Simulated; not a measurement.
# The cluster Ga₂H₄− (doublet): single points with varied inputs

How do the results and run time of the cluster Ga₂H₄− (doublet) respond when the settings are drawn wide?

Program: an electronic-structure code, Gaussian basis. Level of theory: the settings change from run to run. These are calculated values, not measurements.

2 further runs of the same task are left out: 2 set aside as unsound or not needed. Runs told in other sessions of the task aren't counted.

### 1 The molecule

The structure was relaxed beforehand with PBE0-D4 in a triple-zeta def2 set.

6 atoms, charge -1, spin multiplicity 2.

Atoms are counted from 1 here; the program's logs count them from 0.

Bond lengths: Ga1–Ga2 2.378 Å, Ga1–H3 1.607 Å, Ga1–H6 1.606 Å, Ga2–H4 1.607 Å, Ga2–H5 1.607 Å. Angles: Ga2–Ga1–H3 124.5°, Ga2–Ga1–H6 124.6°, H3–Ga1–H6 110.9°, Ga1–Ga2–H4 124.9°, Ga1–Ga2–H5 124.3°, H4–Ga2–H5 110.9°.

### 2 r2SCAN50/def2-TZVP


in.yaml reads:

```yaml
crystal:
  periodic: [false, false, false]
  atoms:
    - {symbol: Ga, position_ang: [-0.522281, -0.631589, 0.644181]}
    - {symbol: Ga, position_ang: [0.734845, 0.622278, -0.809084]}
    - {symbol: H, position_ang: [-2.315326, -1.115957, 0.188079]}
    - {symbol: H, position_ang: [1.997143, 1.210900, -0.346796]}
    - {symbol: H, position_ang: [0.403505, 1.196308, -2.354636]}
    - {symbol: H, position_ang: [-0.351310, -0.859097, 2.183639]}
basis:
  gaussian: {orbitals: def2-TZVP}
total_charge: -1
magnetization: {spin_polarized: true, initial_magnetization: 1}
hamiltonian: {xc: {name: r2SCAN50}, dispersion: d3bjatm}
scf: {omitted_lower_state_checks: [starts]}
```

Command:

```sh
> dft run in.yaml --threads 4 --pin off --events-out ev --progress --plain --max-ram 3916MiB
```

What it wrote:

```text
Functional definition: r2SCAN50
  name "r2SCAN50"
  cite "Bursch, Neugebauer, Ehlert & Grimme, J. Chem. Phys. 156, 134105 (2022) doi:10.1063/5.0086040"
  cite "Furness, Kaplan, Ning, Perdew & Sun, J. Phys. Chem. Lett. 11, 8208 (2020) doi:10.1021/acs.jpclett.0c02405"
  cite "Furness, Kaplan, Ning, Perdew & Sun, J. Phys. Chem. Lett. 11, 9248 (2020) doi:10.1021/acs.jpclett.0c03077"
  parent r2scan
  parameter a = 0.5
  parameter k0 = 0.174
  parameter k1 = 0.065
  parameter a1 = 4.9479
  exchange = (1 - a)*r2scan_x(k0 = k0, k1 = k1, a1 = a1) + a*exact_x
  correlation = r2scan_c
these checks for a lower state are left out or cut short: starts
847 factors; integrals over basis functions are off by at most 1.2e-3 eV
mean field evaluation 1: about -104816.7195 eV, gradient 1.7e1 eV
mean field evaluation 2: about -104816.9888 eV, gradient 1.8e1 eV
mean field evaluation 4: about -104817.5523 eV, gradient 4.4e-1 eV
mean field evaluation 8: about -104817.5700 eV, gradient 3.7e-2 eV
mean field evaluation 16: about -104817.5700 eV, gradient 3.8e-4 eV
mean field -104817.57000180 eV, -3851.9746496654 hartree, gradient 1.7e-5 eV, S^2 0.757244; 0 other end points of the search recorded, 0 dependent functions left out
reference -104817.57001088 eV, -3851.9746499991 hartree; 34, 33 occupied and 86, 87 virtual orbitals, 847 factors
Total energy: -104817.60277722 eV, -3851.9758541397 hartree
Checks for a lower state left out: starts
```

Wall time 4.5 s (4 threads of Arm Neoverse V1, shared host).

⟨S²⟩ 0.757.

### 3 r2SCANh/def2-TZVPP

This run has finite nuclei.

in.yaml reads:

```yaml
crystal:
  periodic: [false, false, false]
  atoms:
    - {symbol: Ga, position_ang: [-0.691950, -0.637912, 0.726826]}
    - {symbol: Ga, position_ang: [0.693273, 0.640471, -0.723477]}
    - {symbol: H, position_ang: [-2.110713, -1.267028, 0.310710]}
    - {symbol: H, position_ang: [2.114612, 1.269641, -0.317069]}
    - {symbol: H, position_ang: [0.329172, 0.987369, -2.249330]}
    - {symbol: H, position_ang: [-0.334393, -0.992542, 2.252340]}
basis:
  gaussian: {orbitals: def2-TZVPP, nuclear_model: gaussian}
total_charge: -1
magnetization: {spin_polarized: true, initial_magnetization: 1}
hamiltonian: {xc: {name: r2SCANh}}
scf: {omitted_lower_state_checks: [starts]}
output: {forces: true}
```

The command is unchanged.

What it wrote, cut to the lines that bear on the results:

```text
Functional definition: r2SCANh
  name "r2SCANh"
  cite "Bursch, Neugebauer, Ehlert & Grimme, J. Chem. Phys. 156, 134105 (2022) doi:10.1063/5.0086040"
  cite "Furness, Kaplan, Ning, Perdew & Sun, J. Phys. Chem. Lett. 11, 8208 (2020) doi:10.1021/acs.jpclett.0c02405"
  cite "Furness, Kaplan, Ning, Perdew & Sun, J. Phys. Chem. Lett. 11, 9248 (2020) doi:10.1021/acs.jpclett.0c03077"
  parent r2scan
[...]
1018 factors; their error is unknown
[...]
mean field -104820.00137007 eV, -3852.0640008014 hartree, gradient 8.7e-5 eV, S^2 0.756601; 0 other end points of the search recorded, 0 dependent functions left out
[...]
reference -104820.00138467 eV, -3852.0640013380 hartree; 34, 33 occupied and 118, 119 virtual orbitals, 1018 factors
Total energy: -104820.00138467 eV, -3852.0640013380 hartree
Atom 0 at    -0.691950    -0.637912     0.726826 Å, force    -0.004433    -0.010002     0.010035 eV/Å
Atom 1 at     0.693273     0.640471    -0.723477 Å, force     0.004331     0.003984    -0.014088 eV/Å
Atom 2 at    -2.110713    -1.267028     0.310710 Å, force     0.108062     0.045844     0.042488 eV/Å
Atom 3 at     2.114612     1.269641    -0.317069 Å, force    -0.109676    -0.044306    -0.038513 eV/Å
Atom 4 at     0.329172     0.987369    -2.249330 Å, force     0.039918    -0.016524     0.111548 eV/Å
Atom 5 at    -0.334393    -0.992542     2.252340 Å, force    -0.038202     0.021005    -0.111468 eV/Å
Dipole moment:     0.000847     0.001135     0.001634 e Å
Checks for a lower state left out: starts
```

Run time: 4.9 s. Hardware: 4 threads of Arm Neoverse V1, shared host.

Largest force 0.125 eV/Å, ⟨S²⟩ 0.757.

### 4 r2SCAN50/def2-TZVPD

Set apart from the defaults: multiplicity 4, density fitting with def2-universal-jkfit, the search for lower states set to light.

Edit in.yaml of step 3 so:

```diff
@@ -10,7 +10,6 @@
 basis:
-  gaussian: {orbitals: def2-TZVPP, nuclear_model: gaussian}
+  gaussian: {orbitals: def2-TZVPD, fitting: {mean_field: def2-universal-jkfit}}
 total_charge: -1
-magnetization: {spin_polarized: true, initial_magnetization: 1}
-hamiltonian: {xc: {name: r2SCANh}}
-scf: {omitted_lower_state_checks: [starts]}
-output: {forces: true}
+magnetization: {spin_polarized: true, initial_magnetization: 3}
+hamiltonian: {xc: {name: r2SCAN50}}
+scf: {lower_state_search: light}
```

Launched as before.

What it wrote, cut to the lines that bear on the results:

```text
Functional definition: r2SCAN50
  name "r2SCAN50"
  cite "Bursch, Neugebauer, Ehlert & Grimme, J. Chem. Phys. 156, 134105 (2022) doi:10.1063/5.0086040"
  cite "Furness, Kaplan, Ning, Perdew & Sun, J. Phys. Chem. Lett. 11, 8208 (2020) doi:10.1021/acs.jpclett.0c02405"
  cite "Furness, Kaplan, Ning, Perdew & Sun, J. Phys. Chem. Lett. 11, 9248 (2020) doi:10.1021/acs.jpclett.0c03077"
  parent r2scan
[...]
604 factors; integrals over basis functions are off by at most 7.1e-1 eV
[...]
mean field -104814.31327411 eV, -3851.8549671305 hartree, gradient 4.9e-5 eV, S^2 3.758313; 6 other end points of the search recorded, 0 dependent functions left out
reference -104814.31328735 eV, -3851.8549676169 hartree; 35, 32 occupied and 109, 112 virtual orbitals, 604 factors
Total energy: -104814.31328735 eV, -3851.8549676169 hartree
```

It took 8 s on 4 threads of Arm Neoverse V1, shared host.

⟨S²⟩ 3.758.

### 5 wB97M-V/cc-pVTZ-DK

Options: coordinates scaled by 0.92.

in.yaml reads:

```yaml
crystal:
  periodic: [false, false, false]
  atoms:
    - {symbol: Ga, position_ang: [-0.636594, -0.586879, 0.668680]}
    - {symbol: Ga, position_ang: [0.637811, 0.589233, -0.665599]}
    - {symbol: H, position_ang: [-1.941856, -1.165666, 0.285853]}
    - {symbol: H, position_ang: [1.945443, 1.168070, -0.291704]}
    - {symbol: H, position_ang: [0.302838, 0.908379, -2.069384]}
    - {symbol: H, position_ang: [-0.307642, -0.913138, 2.072153]}
basis:
  gaussian: {orbitals: cc-pVTZ-DK}
total_charge: -1
magnetization: {spin_polarized: true, initial_magnetization: 1}
hamiltonian: {xc: {name: wB97M-V}}
scf: {omitted_lower_state_checks: [starts]}
output: {forces: true}
```

The command is unchanged.

What it wrote, cut to the lines that bear on the results:

```text
Functional definition: wB97M-V
  name "wB97M-V"
  cite "Mardirossian & Head-Gordon, J. Chem. Phys. 144, 214110 (2016) doi:10.1063/1.4952647"
  cite "Becke, J. Chem. Phys. 107, 8554 (1997) doi:10.1063/1.475007"
  cite "Vydrov & Van Voorhis, J. Chem. Phys. 133, 244103 (2010) doi:10.1063/1.3521275"
  # Of w^i u^j: cxij and so on, Table III.
[...]
  gx(w, u) = 1 - cx + cx01*u + cx10*w
  gss(w, u) = css00 + css04*u^4 + css10*w + css20*w^2 + css43*w^4*u^3
  gos(w, u) = cos00 + cos10*w + (cos20 + cos21*u)*w^2 + (cos60 + cos61*u)*w^6
[...]
      + integral(e_c_pw_mod_opposite_spin*gos(b97_w_opposite, b97_u_opposite)) + vv10(b, c)
[...]
1022 factors; their error is unknown
247 factors; integrals over basis functions are off by at most 5.7e-6 eV
[...]
mean field -105846.93564638 eV, -3889.8031393745 hartree, gradient 2.9e-5 eV, S^2 0.751893; 0 other end points of the search recorded, 0 dependent functions left out
[...]
reference -105846.93569636 eV, -3889.8031412112 hartree; 34, 33 occupied and 108, 109 virtual orbitals, 1022 factors
Total energy: -105846.93569636 eV, -3889.8031412112 hartree
Relativity: scalar
Atom 0 at    -0.636594    -0.586879     0.668680 Å, force    -0.095932    -0.090109     0.106724 eV/Å
Atom 1 at     0.637811     0.589233    -0.665599 Å, force     0.100263     0.091454    -0.099982 eV/Å
Atom 2 at    -1.941856    -1.165666     0.285853 Å, force    -1.581896    -0.704436    -0.448978 eV/Å
Atom 3 at     1.945443     1.168070    -0.291704 Å, force     1.583741     0.707061     0.442043 eV/Å
Atom 4 at     0.302838     0.908379    -2.069384 Å, force    -0.389955     0.400040    -1.708315 eV/Å
Atom 5 at    -0.307642    -0.913138     2.072153 Å, force     0.383779    -0.404011     1.708508 eV/Å
Dipole moment:     0.000787     0.000870     0.001368 e Å
Checks for a lower state left out: starts
```

Run time: 8.5 s. Hardware: 4 threads of Arm Neoverse V1, shared host; peak memory 0.69 GiB.

Largest force 1.797 eV/Å, ⟨S²⟩ 0.752.

### 6 The runs in one table

```tsv
level	charge	multiplicity	geometry	functions	energy (eV)	time
r2SCAN50/def2-TZVP	-1	2	shaken	120	-104817.603	4.5 s
r2SCANh/def2-TZVPP	-1	2	relaxed	152	-104820.001	4.9 s
r2SCAN50/def2-TZVPD	-1	4	relaxed	144	-104814.313	8 s
wB97M-V/cc-pVTZ-DK	-1	2	scaled	142	-105846.936	8.5 s
```

### 7 Results

```
quantity                      value
    runs                          4
quickest  r2SCAN50/def2-TZVP, 4.5 s
 slowest  wB97M-V/cc-pVTZ-DK, 8.5 s
```

In words: The runs differ in state or geometry as well as level, so their energies can't be set against each other. The times lie within a factor of two. At the PBE0-D4/def2-TZVPD geometry and in the same state, the sound runs without point charges leave forces up to 0.12 eV/Å (r2SCANh/def2-TZVPP), against 1.8 eV/Å where the atoms were moved.
